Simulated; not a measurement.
**Al₂O₃: a line through a two-coordinate scan**

Aim: follow the energy of Al2O3 (P-6m2, No. 187; 5 atoms in the cell) along one coordinate, shift of Al1 along [0 0 1], with the other held at c/a of the conventional cell at fixed volume = 2.312.

Program: an electronic-structure code. Level of theory: DFT LDA+D3(BJ), scalar-relativistic, plane waves, PAW. These are calculated values, not measurements.

40 further runs of the same task are left out: 40 set aside as unsound or not needed.

## 1. The starting structure

The structure is hexagonal, space group P-6m2 (No. 187). The conventional cell has a = 2.822 Å, b = 2.822 Å, c = 6.939 Å, α = 90.00°, β = 90.00°, γ = 120.00°. Around Al (site symmetry 3m) lie 6 O at 1.76 to 2.12 Å. O (site symmetry 3m) is surrounded by 3 Al at 1.76 Å. O (site symmetry -6m2) is surrounded by 6 Al at 2.12 Å.

Structure file:

```
Al O
1.0
     2.82168    0.00000    0.00000
    -1.41084    2.44364    0.00000
     0.00000    0.00000    6.93945
Al O
2 3
Cartesian
  0.0000 0.0000 1.3642
  0.0000 0.0000 5.5752
  0.0000 1.6291 2.0343
  1.4108 0.8145 0.0000
  0.0000 1.6291 4.9052
```

It goes back to an entry of the Materials Project, which need not be the stable form.

It is the result of an earlier relaxation at this level (volume 9.57 Å³/atom; gap on the mesh: 4.80 eV).

## 2. What is varied

Atoms count from 1 in the order of the input.

The energy is mapped over a free internal coordinate and the cell.

The axes are (1) shift of Al1 along [0 0 1], its symmetry partners moved as symmetry demands (measured in the relaxed cell): 9 values from −0.150 Å; (2) c/a of the conventional cell at fixed volume: 9 values from 2.263 to 2.656.

Nothing else is relaxed (all other coordinates fixed). Energies count from the relaxed crystal. Points are written as (first, second).

## 3. Grid point (−0.150 Å, 2.312)

The input, input.yaml:

```yaml
crystal:
  lattice:
    - [2.8804678675, 0.0, 0.0]
    - [-1.4402339337, 2.494558348, 0.0]
    - [0.0, 0.0, 6.659065616]
  atoms:
    - { symbol: Al, position: [0.0, 0.0, 0.1749755177] }
    - { symbol: Al, position: [0.0, 0.0, 0.8250244823] }
    - { symbol: O, position: [0.3333333333, 0.6666666667, 0.2931479054] }
    - { symbol: O, position: [0.6666666667, 0.3333333333, 0.0] }
    - { symbol: O, position: [0.3333333333, 0.6666666667, 0.7068520946] }
basis:
  ecutwfc: 520.0
kpoints:
  mp_grid: { grid: [9, 9, 4] }
hamiltonian:
  xc: lda
  dispersion: d3bj
scf:
  occupations: { method: gaussian, width: 0.05 }
output:
  forces: true
  stress: true
  eigenvalues: true
```

Run with:

```
$ dft run input.yaml --threads 1 --pin off --max-ram 2048MiB --backend cpu --events-out ev --progress --plain --runs-dir out
```

The program printed, cut to the lines that bear on the results:

```text
Warning: the engine holds no damping parameters fitted to this dispersion correction and functional, so the run takes those fitted to pbe (hamiltonian.dispersion, under Limitations)
Warning: RAYON_NUM_THREADS=1 ignored (pool sized by the plan → 1); use --threads N
[...]
Pseudopotentials: kind: paw
Pseudopotential: Al, paw, valence charge 3, recommended cutoff 420 eV (normal), Al.paw
Pseudopotential: O, paw, valence charge 6, recommended cutoff 420 eV (normal), O.paw
Functional definition: SPW92
[...]
Crystal: 5 atoms, lattice volume = 47.849 Å³
Basis set: ecut = 520 eV, 1321 PW (Γ)
Bands: 17, of which v1, the nominal top of the filled ones, is band 12 counted from 1 (11 counted from 0)
Symmetry: 12 space group operations
Space group: P-6m2 (ITA 187), of the structure as read, at distance tolerance 3.6e-5 Å
k-points: 36 of 324 (time reversal used)
[...]
SCF iter   1: F=—  HF=-2698.433841 eV  |F-HF|=—  |Δ(HF+E_count)|=         —  Δρ=1.46e-2  dr2=1.03e-1  ethr=1.77e-3  ⟨swp⟩=7.1  Hψ=4141  notcnv=0
[...]
SCF iter   7: F=-2698.399918 eV  HF=-2698.399918 eV  |F-HF|=1.33e-8  |Δ(HF+E_count)|=   7.61e-8  Δρ=1.24e-5  dr2=3.63e-8  ethr=4.17e-10  ⟨swp⟩=4.7  Hψ=3208  notcnv=0
[...]
SCF converged after 7 iterations
Free energy (F): -2698.399918 eV
[...]
E sigma→0 (E₀):  -2698.399918 eV
Fermi energy:    7.539995 eV
[...]
--- Forces (eV/Å), atoms counted from 1 ---
  atom   1  Al     0.00000000    -0.00000000     6.88008725
  atom   2  Al     0.00000000    -0.00000000    -6.88008725
  atom   3  O     -0.00000000     0.00000000    -2.28247748
  atom   4  O      0.00000000    -0.00000000     0.00000000
  atom   5  O     -0.00000000     0.00000000     2.28247748
[...]
--- Stress (GPa, compression-positive) ---
      -16.430311       0.000000       0.000000
       -0.000000     -16.430311      -0.000000
        0.000000      -0.000000      24.690782
  P = ⅓ Tr σ = -2.7233 GPa (-27.233 kbar)
--- Band table (eV; the first three rows and the last of 36) ---
  k-point 0: bands = ["-14.9644", "-11.1128", "-10.4997", "-0.2724", "1.8332", "1.8332", "3.3957", "5.2702", "5.2702", "5.2707", "5.2707", "6.2112", "8.7998", "13.1284", "14.8330", "17.8839"]
[...]
```

It took 3.8 s on 1 thread of Intel Xeon Platinum 8259CL at 2.50GHz (Skylake/Cascade Lake), shared host; peak memory 0.39 GiB.

On the map this point reads 246 meV/atom.

## 4. The run at (−0.113 Å, 2.312)

Changes to input.yaml since step 3:

```diff
@@ -6,4 +6,4 @@
   atoms:
-    - { symbol: Al, position: [0.0, 0.0, 0.1749755177] }
-    - { symbol: Al, position: [0.0, 0.0, 0.8250244823] }
+    - { symbol: Al, position: [0.0, 0.0, 0.1803794067] }
+    - { symbol: Al, position: [0.0, 0.0, 0.8196205933] }
     - { symbol: O, position: [0.3333333333, 0.6666666667, 0.2931479054] }
@@ -24 +24,5 @@
   eigenvalues: true
+  write_density: true
+  write_potential: true
+  elf: true
+  volumetric_format: npy
```

Run with:

```
$ dft run input.yaml --threads 1 --pin off --max-ram 2048MiB --backend cpu --events-out ev --progress --plain --runs-dir out
```

The program printed, cut to the lines that bear on the results:

```text
[...]
SCF converged after 7 iterations
Free energy (F): -2698.836171 eV
[...]
E sigma→0 (E₀):  -2698.836171 eV
Fermi energy:    7.738246 eV
[...]
--- Forces (eV/Å), atoms counted from 1 ---
  atom   1  Al     0.00000000    -0.00000000     5.26052114
  atom   2  Al     0.00000000    -0.00000000    -5.26052114
  atom   3  O     -0.00000000     0.00000000    -1.72654772
  atom   4  O      0.00000000    -0.00000000     0.00000000
  atom   5  O     -0.00000000     0.00000000     1.72654772
[...]
--- Stress (GPa, compression-positive) ---
      -15.813373      -0.000000       0.000000
        0.000000     -15.813373      -0.000000
        0.000000      -0.000000      21.069025
  P = ⅓ Tr σ = -3.5192 GPa (-35.192 kbar)
--- Band table (eV; the first three rows and the last of 36) ---
  k-point 0: bands = ["-14.5194", "-11.2394", "-10.5726", "0.0087", "2.3797", "2.3797", "3.3307", "5.0714", "5.0714", "5.0956", "5.0956", "6.1966", "9.2087", "13.0890", "14.8000", "18.4350", "18.4350"]
[...]
```

Run time: 5.4 s. Hardware: 1 thread of Intel Xeon Platinum 8259CL at 2.50GHz (Skylake/Cascade Lake), shared host; peak memory 0.39 GiB.

Density in a lattice plane of the grid's cell (edges 2.88 and 6.66 Å, at 0.667 of the third edge), which holds O.

Ten even steps from '0' (0.02 e/Å³) to '9' (7.18 e/Å³):
```
0000000000
0000000000
0000000000
0012210000
0147731000
0269941000
0136520000
0001100000
0000000000
0000000000
0000000000
0001100000
0136520000
0269941000
0147731000
0012210000
0000000000
0000000000
0000000000
0000000010
```
Columns run along the first of these edges and rows up along the second, over one cell in 10 and 20 even steps from the bottom left corner. Atoms in the plane (fractional): O at (0.33, 0.29), O at (0.33, 0.71).

ELF in the same plane.

Values, 12 rows by 6 columns:
```
0.33 0.10 0.11 0.10 0.33 0.66
0.23 0.57 0.68 0.57 0.23 0.12
0.65 0.79 0.48 0.79 0.65 0.12
0.61 0.82 0.59 0.81 0.61 0.10
0.27 0.68 0.80 0.68 0.27 0.03
0.01 0.03 0.02 0.03 0.01 0.01
0.27 0.68 0.80 0.68 0.27 0.03
0.61 0.82 0.59 0.81 0.61 0.10
0.65 0.79 0.48 0.79 0.65 0.12
0.23 0.57 0.68 0.57 0.23 0.12
0.33 0.10 0.11 0.10 0.33 0.66
0.57 0.10 0.02 0.10 0.57 0.78
```
Columns run along the first of these edges and rows up along the second, over one cell in 6 and 12 even steps from the bottom left corner. Atoms in the plane (fractional): O at (0.33, 0.29), O at (0.33, 0.71).

Both are smooth fields of the valence electrons: close to the nuclei they are not physical.

Outside the cores ELF peaks at 0.87 on the O–Al line, 0.7 Å from O; 0.86 beside O, off the lines to its neighbours, 0.6 Å from O; 0.84 in the shell around O, 0.7 Å from O.

Energy on the map's scale: 159 meV/atom.

## 5. The run at (−0.075 Å, 2.312)

Changes to input.yaml since step 4:

```diff
@@ -6,4 +6,4 @@
   atoms:
-    - { symbol: Al, position: [0.0, 0.0, 0.1803794067] }
-    - { symbol: Al, position: [0.0, 0.0, 0.8196205933] }
+    - { symbol: Al, position: [0.0, 0.0, 0.1857832958] }
+    - { symbol: Al, position: [0.0, 0.0, 0.8142167042] }
     - { symbol: O, position: [0.3333333333, 0.6666666667, 0.2931479054] }
@@ -24,5 +24 @@
   eigenvalues: true
-  write_density: true
-  write_potential: true
-  elf: true
-  volumetric_format: npy
```

Run with:

```
$ dft run input.yaml --threads 1 --pin off --max-ram 2048MiB --backend cpu --events-out ev --progress --plain --runs-dir out
```

The program printed, cut to the lines that bear on the results:

```text
Warning: the engine holds no damping parameters fitted to this dispersion correction and functional, so the run takes those fitted to pbe (hamiltonian.dispersion, under Limitations)
Warning: RAYON_NUM_THREADS=1 ignored (pool sized by the plan → 1); use --threads N
[...]
Pseudopotentials: kind: paw
Pseudopotential: Al, paw, valence charge 3, recommended cutoff 420 eV (normal), Al.paw
Pseudopotential: O, paw, valence charge 6, recommended cutoff 420 eV (normal), O.paw
Functional definition: SPW92
[...]
Crystal: 5 atoms, lattice volume = 47.849 Å³
Basis set: ecut = 520 eV, 1321 PW (Γ)
Bands: 17, of which v1, the nominal top of the filled ones, is band 12 counted from 1 (11 counted from 0)
Symmetry: 12 space group operations
Space group: P-6m2 (ITA 187), of the structure as read, at distance tolerance 3.6e-5 Å
k-points: 36 of 324 (time reversal used)
[...]
SCF iter   1: F=—  HF=-2699.188918 eV  |F-HF|=—  |Δ(HF+E_count)|=         —  Δρ=1.44e-2  dr2=9.28e-2  ethr=1.77e-3  ⟨swp⟩=6.7  Hψ=3956  notcnv=0
[...]
SCF iter   7: F=-2699.159478 eV  HF=-2699.159478 eV  |F-HF|=7.12e-10  |Δ(HF+E_count)|=   1.11e-7  Δρ=8.20e-6  dr2=1.32e-8  ethr=4.17e-10  ⟨swp⟩=6.4  Hψ=2980  notcnv=0
[...]
SCF converged after 7 iterations
Free energy (F): -2699.159478 eV
[...]
E sigma→0 (E₀):  -2699.159478 eV
Fermi energy:    7.931484 eV
[...]
--- Forces (eV/Å), atoms counted from 1 ---
  atom   1  Al     0.00000000    -0.00000000     3.73972001
  atom   2  Al     0.00000000    -0.00000000    -3.73972001
  atom   3  O     -0.00000000     0.00000000    -1.16014344
  atom   4  O      0.00000000    -0.00000000     0.00000000
  atom   5  O     -0.00000000     0.00000000     1.16014344
[...]
--- Stress (GPa, compression-positive) ---
      -14.699588       0.000000       0.000000
       -0.000000     -14.699588      -0.000000
        0.000000      -0.000000      17.648566
  P = ⅓ Tr σ = -3.9169 GPa (-39.169 kbar)
--- Band table (eV; the first three rows and the last of 36) ---
  k-point 0: bands = ["-14.0942", "-11.3729", "-10.6246", "0.2870", "2.9141", "2.9141", "3.2464", "4.8642", "4.8642", "4.9293", "4.9293", "6.1834", "9.6055", "13.0564", "14.7597", "18.8603"]
[...]
```

Run time: 3.8 s. Hardware: 1 thread of Intel Xeon Platinum 8259CL at 2.50GHz (Skylake/Cascade Lake), shared host; peak memory 0.38 GiB.

On the map this point reads 94 meV/atom.

## 6. Point (−0.037 Å, 2.312)

Changes to input.yaml since step 5:

```diff
@@ -6,4 +6,4 @@
   atoms:
-    - { symbol: Al, position: [0.0, 0.0, 0.1857832958] }
-    - { symbol: Al, position: [0.0, 0.0, 0.8142167042] }
+    - { symbol: Al, position: [0.0, 0.0, 0.1911871848] }
+    - { symbol: Al, position: [0.0, 0.0, 0.8088128152] }
     - { symbol: O, position: [0.3333333333, 0.6666666667, 0.2931479054] }
```

Run with:

```
$ dft run input.yaml --threads 1 --pin off --max-ram 2048MiB --backend cpu --events-out ev --progress --plain --runs-dir out
```

The program printed, cut to the lines that bear on the results:

```text
[...]
SCF converged after 7 iterations
Free energy (F): -2699.376606 eV
[...]
E sigma→0 (E₀):  -2699.376606 eV
Fermi energy:    8.112042 eV
[...]
--- Forces (eV/Å), atoms counted from 1 ---
  atom   1  Al     0.00000000    -0.00000000     2.30864560
  atom   2  Al     0.00000000    -0.00000000    -2.30864560
  atom   3  O     -0.00000000     0.00000000    -0.58871048
  atom   4  O      0.00000000    -0.00000000     0.00000000
  atom   5  O     -0.00000000     0.00000000     0.58871048
[...]
--- Stress (GPa, compression-positive) ---
      -13.111991       0.000000       0.000000
        0.000000     -13.111991      -0.000000
        0.000000      -0.000000      14.360880
  P = ⅓ Tr σ = -3.9544 GPa (-39.544 kbar)
--- Band table (eV; the first three rows and the last of 36) ---
  k-point 0: bands = ["-13.7061", "-11.5129", "-10.6412", "0.5583", "3.1444", "3.4064", "3.4064", "4.6504", "4.6504", "4.7992", "4.7992", "6.1748", "9.9718", "13.0413", "14.7124", "18.7058"]
[...]
```

Run time: 3.9 s. Hardware: 1 thread of Intel Xeon Platinum 8259CL at 2.50GHz (Skylake/Cascade Lake), shared host; peak memory 0.39 GiB.

That is 51 meV/atom from the zero.

(Part 1 of 2 ends here.)
